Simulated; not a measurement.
**Pb: response to strain**

Aim: deform Pb (zz strain of -3 %) and compute stress, forces and field gradients with LAPW, PAW and all-electron datasets made for the crystal.

Program: an electronic-structure code. Level of theory: DFT PBEsol, scalar-relativistic. These are calculated values, not measurements.

## (1) The starting structure

The structure is hexagonal, space group P6_3/mmc (No. 194). The conventional cell has a = 3.480 Å, b = 3.480 Å, c = 5.590 Å, α = 90.00°, β = 90.00°, γ = 120.00°. Around Pb (site symmetry -6m2) lie 12 Pb at 3.44 to 3.48 Å.

Coordinates:

```
Pb
1.0
     3.48000    0.00000    0.00000
    -1.74000    3.01377    0.00000
     0.00000    0.00000    5.59000
Pb
2
Cartesian
  0.0000 2.0092 1.3975
  1.7400 1.0046 4.1925
```

Atoms are numbered in the order of the input: Pb1, Pb2.

## (2) After the deformation

Space group P6_3/mmc before, P6_3/mmc after.

## (3) All-electron LAPW

Input file input.yaml:

```yaml
crystal:
  lattice:
    - [3.4800006906, 0.0, 0.0]
    - [-1.7400003453, 3.0137690032, 0.0]
    - [0.0, 0.0, 5.4223]
  atoms:
    - { symbol: Pb, position: [0.3333333333, 0.6666666667, 0.25] }
    - { symbol: Pb, position: [0.6666666667, 0.3333333333, 0.75] }
kpoints:
  mp_grid: { grid: [12, 12, 7] }
  band_path:
    path:
      - [0.0, 0.0, 0.0]
      - [0.5, 0.0, 0.0]
      - [0.3333333333, 0.3333333333, 0.0]
      - [0.0, 0.0, 0.0]
      - [0.0, 0.0, 0.5]
      - [0.5, 0.0, 0.5]
      - [0.3333333333, 0.3333333333, 0.5]
      - [0.0, 0.0, 0.5]
      - [0.5, 0.0, 0.5]
    npoints: 5
scf:
  occupations: { method: fermi_dirac, width: 0.05 }
hamiltonian:
  xc: pbesol
  pseudopotentials: { kind: all_electron, lapw: { basis_error: 0.0005 } }
output:
  forces: true
  stress: true
  eigenvalues: true
```

On the command line:

```
$ dft run input.yaml --threads 1 --pin off --max-ram 3072MiB --backend cpu --events-out ev --progress --plain --runs-dir out
```

What it wrote:

```text
LAPW: plane waves up to 6.934 Å⁻¹, error target 5.0e-4 eV per atom; small_component_spin mean_spin; Pb in spheres of 1.687 Å, 36 of its electrons in bands, Dirac shells []
Engine: dft
Pseudopotentials: kind: all_electron
Pseudopotential: Pb, LAPW, valence charge 36, Koelling and Harmon's equation, gaussian nucleus
Functional definition: PBEsol
  exchange = pbesol_x
  correlation = pbesol_c
Crystal: 2 atoms, lattice volume = 56.869 Å³
Basis set: ecut = 183.17431493527027 eV, 311 PW (Γ), exchange–correlation at level 2
Bands: 44, of which v1, the nominal top of the filled ones, is band 36 counted from 1 (35 counted from 0)
Symmetry: 24 space group operations
Space group: P63/mmc (ITA 194), of the structure as read, at distance tolerance 3.8e-5 Å
k-points: 76 of 1008
Non-local potential: Pb, projectors of the file, none
Initial density: superposition of atomic densities (chi_scale 0.1, normalization cell)
Initial wavefunctions: plane waves of lowest kinetic energy (no species holds an atomic orbital)
Functional: x = pbesol(κ = 0.804, μ = 0.12345679012345678), c = pbesol(β = 0.046)
iter 1 solved again at ethr=9.60e-6 eV; its pass at ethr=1.00e-1 eV (dr2=6.91e-3 eV) is discarded
SCF iter   1: F=—  HF=-1135830.299635 eV  |F-HF|=—  |Δ(HF+E_count)|=         —  Δρ=3.95e-3  dr2=6.96e-3  ethr=9.60e-6  ⟨swp⟩=3.7  Hψ=22036  notcnv=0
preconditioner: auto → LDOS  [metal: Δε(μ)=0.059 eV  Ē_g=20.015 eV  σ=0.050 eV  W_gap=0.28  n_scr=22 (ndim 8)  ℏωp=26.1 eV  f_vac=0.023  D(μ)=0.72/eV (n_scr^D=2)  β→1.0]
iter 2 solved again at ethr=1.25e-7 eV; its pass at ethr=9.60e-6 eV (dr2=8.98e-5 eV) is discarded
SCF iter   2: F=—  HF=-1135830.290627 eV  |F-HF|=—  |Δ(HF+E_count)|=   9.01e-3  Δρ=5.95e-4  dr2=8.98e-5  ethr=1.25e-7  ⟨swp⟩=2.0  Hψ=17270  notcnv=0
SCF iter   3: F=—  HF=-1135830.266322 eV  |F-HF|=—  |Δ(HF+E_count)|=   2.43e-2  Δρ=6.01e-4  dr2=1.41e-4  ethr=1.25e-7  ⟨swp⟩=3.0  Hψ=10902  notcnv=0
SCF iter   4: F=—  HF=-1135830.265335 eV  |F-HF|=—  |Δ(HF+E_count)|=   9.87e-4  Δρ=2.10e-4  dr2=1.67e-5  ethr=1.25e-7  ⟨swp⟩=2.0  Hψ=9821  notcnv=0
SCF iter   5: F=—  HF=-1135830.265326 eV  |F-HF|=—  |Δ(HF+E_count)|=   9.90e-6  Δρ=5.54e-5  dr2=1.11e-6  ethr=2.32e-8  ⟨swp⟩=2.0  Hψ=9821  notcnv=0
SCF iter   6: F=-1135830.265327 eV  HF=-1135830.265327 eV  |F-HF|=7.45e-9  |Δ(HF+E_count)|=   1.07e-6  Δρ=4.63e-6  dr2=8.08e-9  ethr=1.54e-9  ⟨swp⟩=2.0  Hψ=9821  notcnv=0
SCF 1 converged in 6 iterations: F = -1135830.265327 eV  dr2 = 8.08e-9
NSCF: frozen V_eff on 41 k-points
SCF converged after 6 iterations
Free energy (F): -1135830.265327 eV
Harris-Foulkes:  -1135830.265327 eV  (|F-HF|=7.45e-9)
Internal energy: -1135830.258748 eV  (E = F + TS)
E sigma→0 (E₀):  -1135830.262038 eV
Entropy (-TS):   -0.006578 eV (-3.289 meV/atom)
Fermi energy:    16.768272 eV
--- Per-component energies (eV) ---
  E_band       = -4312.508289
  E_kinetic    = 1309466.336605
  E_xc         = -20856.350476
  E_electrostatic = -2424440.244877  (all electrons and nuclei)
  E_smearing   = -0.006578  (= −TS)
  E_closure    = 0.000000  (closes the sum)
  E_atoms      = -1135822.357311  (free atoms, spherical and without spin; not in F)
  Σ components = -1135830.265327   (vs F -1135830.265327, Δ=0.00e0)
  Basis errors (estimates in eV, not in F): energy 1.1e-4 per atom: plane waves 1.0e-4 (5.3e-5 summed), levels above the bands 1.9e-102, relativity 3.8e-9, radial functions 2.0e-6, core shells 3.7e-9; eigenvalues (radial functions only) 1.6e-5; not estimated: angular momenta, meshes, grids; target (lapw.basis_error) 5.0e-4; muffin-tin radii Pb 1.687 Å
--- Forces (eV/Å), atoms counted from 1 ---
  atom   1  Pb     0.00000000     0.00000000    -0.00000000
  atom   2  Pb     0.00000000    -0.00000000     0.00000000
  max |Σ_I F_I| component: 2.31e-18 eV/Å
--- Stress (GPa, compression-positive) ---
        1.980711       0.000000       0.000000
       -0.000000       1.980711      -0.000000
        0.000000      -0.000000       3.542710
  P = ⅓ Tr σ = 2.5014 GPa (25.014 kbar)
--- Band table (eV; the first three rows and the last of 76) ---
  k-point 0: bands = ["-122.8725", "-122.8724", "-111.9216", "-111.9216", "-111.9216", "-111.9216", "-111.9202", "-111.9202", "-111.9202", "-111.9202", "-111.9193", "-111.9193", "-111.9193", "-111.9193", "-111.9189", "-111.9189", "-64.6588", "-64.6558", "-64.6558", "-64.6546", "-64.6546", "-64.6531", "-0.3468", "-0.2645", "-0.2574", "-0.2574", "-0.2265", "-0.2265", "-0.2208", "-0.2208", "0.0249", "0.0249", "4.5521", "9.0299", "12.3540", "22.1398", "22.1398", "24.2216", "24.2216", "25.3470", "25.6255", "25.7459", "28.2959", "29.2163"]
  k-point 1: bands = ["-122.8725", "-122.8724", "-111.9216", "-111.9216", "-111.9216", "-111.9216", "-111.9202", "-111.9202", "-111.9202", "-111.9202", "-111.9193", "-111.9193", "-111.9193", "-111.9193", "-111.9189", "-111.9189", "-64.6585", "-64.6557", "-64.6557", "-64.6547", "-64.6547", "-64.6534", "-0.3408", "-0.2798", "-0.2798", "-0.2660", "-0.2351", "-0.2351", "-0.1848", "-0.1848", "0.0198", "0.0198", "4.6647", "8.4218", "13.1930", "22.2327", "22.2327", "24.1198", "24.1198", "24.3744", "25.3892", "25.6786", "27.8904", "28.8759"]
  k-point 2: bands = ["-122.8725", "-122.8724", "-111.9216", "-111.9216", "-111.9216", "-111.9216", "-111.9202", "-111.9202", "-111.9202", "-111.9202", "-111.9193", "-111.9193", "-111.9193", "-111.9193", "-111.9189", "-111.9189", "-64.6577", "-64.6556", "-64.6556", "-64.6549", "-64.6549", "-64.6542", "-0.3247", "-0.2969", "-0.2969", "-0.2721", "-0.2565", "-0.2565", "-0.1292", "-0.1292", "0.0028", "0.0028", "5.0045", "7.3575", "14.9472", "21.9344", "22.5004", "22.5004", "23.8223", "23.8223", "25.5143", "25.8042", "27.3456", "28.1762"]
  k-point 75: bands = ["-122.8724", "-122.8724", "-111.9216", "-111.9216", "-111.9216", "-111.9216", "-111.9202", "-111.9202", "-111.9202", "-111.9202", "-111.9193", "-111.9193", "-111.9193", "-111.9193", "-111.9189", "-111.9189", "-64.6582", "-64.6582", "-64.6573", "-64.6569", "-64.6547", "-64.6547", "-0.3542", "-0.3542", "-0.2585", "-0.1571", "-0.1348", "-0.1348", "-0.1283", "-0.1142", "0.0283", "0.0283", "9.6627", "9.6627", "14.0078", "14.0078", "14.7559", "15.5491", "22.1669", "22.1669", "25.4443", "26.9662", "26.9662", "27.3785"]
```

Wall time 26 s (1 thread of Intel Xeon Platinum 8488C (Sapphire Rapids), shared host); peak memory 0.47 GiB.

Read from it: pressure 2.50 GPa; no gap.

## (4) PAW on the default files

Input file input.yaml:

```yaml
crystal:
  lattice:
    - [3.4800006906, 0.0, 0.0]
    - [-1.7400003453, 3.0137690032, 0.0]
    - [0.0, 0.0, 5.4223]
  atoms:
    - { symbol: Pb, position: [0.3333333333, 0.6666666667, 0.25] }
    - { symbol: Pb, position: [0.6666666667, 0.3333333333, 0.75] }
kpoints:
  mp_grid: { grid: [12, 12, 7] }
scf:
  occupations: { method: fermi_dirac, width: 0.05 }
hamiltonian:
  xc: pbesol
  pseudopotentials: { kind: paw }
output:
  forces: true
  stress: true
  eigenvalues: true
  efg: { contact_densities: true }
  write_density: true
  write_potential: true
  elf: true
  volumetric_format: npy
```

On the command line:

```
$ dft run input.yaml --threads 1 --pin off --max-ram 3072MiB --backend cpu --events-out ev --progress --plain --runs-dir out
```

What it wrote:

```text
Pb: output.efg is read without spin–orbit coupling, which moves field gradients at and beside such atoms by some per cent and up to a factor of two; PAW files take it under magnetization.noncollinear and magnetization.spin_orbit
[... 1 set-up line as earlier in the session ...]
Pseudopotentials: kind: paw
Pseudopotential: Pb, paw, valence charge 14, recommended cutoff 420 eV (normal)
[... 3 set-up lines as earlier in the session ...]
Crystal: 2 atoms, lattice volume = 56.869 Å³
Basis set: ecut = 420 eV, 1105 PW (Γ), exchange–correlation on 48×48×80 points (8 copies of the dense FFT grid, shifted against one another)
Bands: 18, of which v1, the nominal top of the filled ones, is band 14 counted from 1 (13 counted from 0)
[... 2 set-up lines as earlier in the session ...]
k-points: 76 of 1008
Non-local potential: Pb, projectors of the file, l = 0: 2, l = 1: 2, l = 2: 2, l = 3: 2
PAW form: soft (Blöchl's): semilocal exchange-correlation on the pseudo side does not see the compensation charge
PAW frozen core: Pb, regenerated for the run's functional, and the local potential with it (the file was generated under x = pbe(κ = 0.804, μ = 0.2195149727645171), c = pbe(β = 0.06672455060314922))
PAW one-centre angular grid: Pb, 590 points (default); XC on 64 Gauss nodes
Initial density: superposition of atomic densities (neutral atoms: chi_scale 0, normalization atom), corrected by the library's trained network
Initial wavefunctions: pseudopotential atomic-orbital guess
[... 1 set-up line as earlier in the session ...]
SCF iter   1: F=—  HF=-23509.831968 eV  |F-HF|=—  |Δ(HF+E_count)|=         —  Δρ=2.08e-3  dr2=2.41e-3  ethr=1.77e-3  ⟨swp⟩=6.4  Hψ=6840  notcnv=0
preconditioner: auto → Kerker (q_TF=auto, 2.424 Å⁻¹)  [metal: Δε(μ)=0.057 eV  Ē_g=16.966 eV  σ=0.050 eV  W_gap=0.28  n_scr=22 (ndim 8)  ℏωp=26.1 eV  f_vac=0.000  D(μ)=0.75/eV (n_scr^D=2)]
SCF iter   2: F=—  HF=-23509.829223 eV  |F-HF|=—  |Δ(HF+E_count)|=   2.75e-3  Δρ=1.25e-3  dr2=9.28e-4  ethr=8.59e-6  ⟨swp⟩=2.9  Hψ=3091  notcnv=0  defer=3
SCF iter   3: F=—  HF=-23509.828893 eV  |F-HF|=—  |Δ(HF+E_count)|=   3.29e-4  Δρ=5.01e-4  dr2=8.03e-5  ethr=3.31e-6  ⟨swp⟩=2.0  Hψ=2426  notcnv=0  defer=4
SCF iter   4: F=—  HF=-23509.828882 eV  |F-HF|=—  |Δ(HF+E_count)|=   1.13e-5  Δρ=2.98e-4  dr2=4.21e-5  ethr=2.87e-7  ⟨swp⟩=2.0  Hψ=2416  notcnv=0  defer=4
SCF iter   5: F=—  HF=-23509.828869 eV  |F-HF|=—  |Δ(HF+E_count)|=   1.36e-5  Δρ=1.61e-4  dr2=1.22e-5  ethr=1.50e-7  ⟨swp⟩=2.0  Hψ=2255  notcnv=0  defer=4
SCF iter   6: F=—  HF=-23509.828864 eV  |F-HF|=—  |Δ(HF+E_count)|=   5.00e-6  Δρ=4.50e-5  dr2=9.00e-7  ethr=4.36e-8  ⟨swp⟩=2.0  Hψ=2122  notcnv=0  defer=4
SCF iter   7: F=-23509.828863 eV  HF=-23509.828863 eV  |F-HF|=1.01e-8  |Δ(HF+E_count)|=   3.97e-7  Δρ=5.80e-6  dr2=1.19e-8  ethr=3.57e-10  ⟨swp⟩=8.5  Hψ=9973  notcnv=0
SCF 1 converged in 7 iterations: F = -23509.828863 eV  dr2 = 1.19e-8
SCF converged after 7 iterations
Free energy (F): -23509.828863 eV
Harris-Foulkes:  -23509.828863 eV  (|F-HF|=1.01e-8)
Internal energy: -23509.822267 eV  (E = F + TS)
E sigma→0 (E₀):  -23509.825565 eV
Entropy (-TS):   -0.006596 eV (-3.298 meV/atom)
Fermi energy:    11.757074 eV
--- Per-component energies (eV) ---
  E_band       = -51.624375
  E_kinetic    = 580.286361
  E_local      = -1949.227720  (includes V_loc(G=0)·N_el)
  E_nonlocal   = 703.443031
  E_hartree    = 776.157863
  E_xc         = -438.970082
  E_vxc        = -266.785485  (∫ρ·V_xc dr)
  E_paw        = -20511.828567  (= ΣΔE_a)
  E_vpaw       = -671.661207  (= ΣTr[D̂ρ^β])
  E_aug_tail   = 0.000091  (compensation charges beyond the density's cutoff)
  E_ewald      = -2669.807479
  E_core_change = 0.124233  (= ΣΔE_core)
  E_smearing   = -0.006596  (= −TS)
  E_closure    = -0.000000  (closes the sum)
  Σ components = -23509.828863   (vs F -23509.828863, Δ=0.00e0)
--- Forces (eV/Å), atoms counted from 1 ---
  atom   1  Pb     0.00000000     0.00000000     0.00000000
  atom   2  Pb     0.00000000    -0.00000000    -0.00000000
  max |Σ_I F_I| component: 2.78e-17 eV/Å
--- Stress (GPa, compression-positive) ---
        1.971707       0.000000       0.000000
        0.000000       1.971707      -0.000000
        0.000000      -0.000000       3.534853
  P = ⅓ Tr σ = 2.4928 GPa (24.928 kbar)
--- PAW observables at the nuclei: V_zz in 10²¹ V/m², potentials from the cell's mean, atoms counted from 1 ---
  atom   1  Pb V_zz =    -2.794449   η = 0.0000   by run symmetry: allowed
            electrostatic potential = -17483.260805 V   contact ρ = 16511713.394723 e/Å³
  atom   2  Pb V_zz =    -2.794449   η = 0.0000   by run symmetry: allowed
            electrostatic potential = -17483.260805 V   contact ρ = 16511713.394723 e/Å³
--- Band table (eV; the first three rows and the last of 76) ---
  k-point 0: bands = ["-5.3548", "-5.2723", "-5.2652", "-5.2652", "-5.2343", "-5.2343", "-5.2287", "-5.2287", "-4.9829", "-4.9829", "-0.4594", "4.0186", "7.3431", "17.1289", "17.1289", "19.2106", "19.2106", "20.3335"]
  k-point 1: bands = ["-5.3487", "-5.2876", "-5.2876", "-5.2739", "-5.2429", "-5.2429", "-5.1926", "-5.1926", "-4.9879", "-4.9879", "-0.3467", "3.4105", "8.1819", "17.2219", "17.2219", "19.1088", "19.1088", "19.3623"]
  k-point 2: bands = ["-5.3326", "-5.3047", "-5.3047", "-5.2800", "-5.2642", "-5.2642", "-5.1370", "-5.1370", "-5.0050", "-5.0050", "-0.0069", "2.3463", "9.9358", "16.9220", "17.4897", "17.4897", "18.8115", "18.8115"]
  k-point 75: bands = ["-5.3621", "-5.3621", "-5.2664", "-5.1649", "-5.1426", "-5.1426", "-5.1360", "-5.1219", "-4.9795", "-4.9795", "4.6511", "4.6511", "8.9970", "8.9970", "9.7453", "10.5384", "17.1558", "17.1558"]
```

Run time: 5.4 s. Hardware: 1 thread of Intel Xeon Platinum 8488C (Sapphire Rapids), shared host; peak memory 0.46 GiB.

Result: pressure 2.49 GPa; no gap; Vzz Pb1 -2.79 (η = 0.00) (10²¹ V/m²).

Density in a lattice plane of the grid's cell (edges 3.48 and 5.42 Å, at 0.333 of the third edge), which holds Pb.

Ten even steps from '0' (0.09 e/Å³) to '9' (9.82 e/Å³):
```
0000000000000000
0000000001111000
0000000012333100
0000000125775310
0000000136997420
0000000125775310
0000000012333100
0000000001111000
0000000000000000
0000000000000000
0000000000000000
0000000000000000
0000000000000000
0000000000000000
0000000000000000
0000000000000000
0000000000000000
0000000000000000
0000000000000000
0000000000000000
```
Columns run along the first of these edges and rows up along the second, over one cell in 16 and 20 even steps from the bottom left corner. Atoms in the plane (fractional): Pb at (0.67, 0.75).

ELF in the same plane.

Ten even steps from ' ' (0.00) to '@' (0.41):
```
++========++**##%%%%@@@@@@%%####
##++====++**%%%%@@@@@@@@@@@@@@%%
%%**++++**##%%@@@@**====++%%@@@@
%%##++++**%%@@@@**::    ..==@@@@
%%##++++**%%@@@@==        --%%@@
%%##++++**%%@@@@**::    ..==@@@@
%%**++++**##%%@@@@**====++%%@@@@
##++====++**%%%%@@@@@@@@@@@@@@%%
++========++**##%%%%@@@@@@%%####
++==++++++++++****##########**++
++**********++++++++****++++++++
####%%%%%%##**++++========++++**
%%%%%%%%%%%%##**++========++**##
%%@@@@@@@@%%%%##**++======++**##
%%@@@@@@@@@@%%##**++======++##%%
%%@@@@@@@@%%%%##**++======++**##
%%%%%%%%%%%%##**++========++**##
####%%%%%%##**++++========++++**
++**********++++++++****++++++++
++==++++++++++****##########**++
```
Columns run along the first of these edges and rows up along the second, over one cell in 16 and 20 even steps from the bottom left corner. Atoms in the plane (fractional): Pb at (0.67, 0.75).

Both are smooth fields of the valence electrons: close to the nuclei they are not physical.

(Continued in part 2 of 2.)
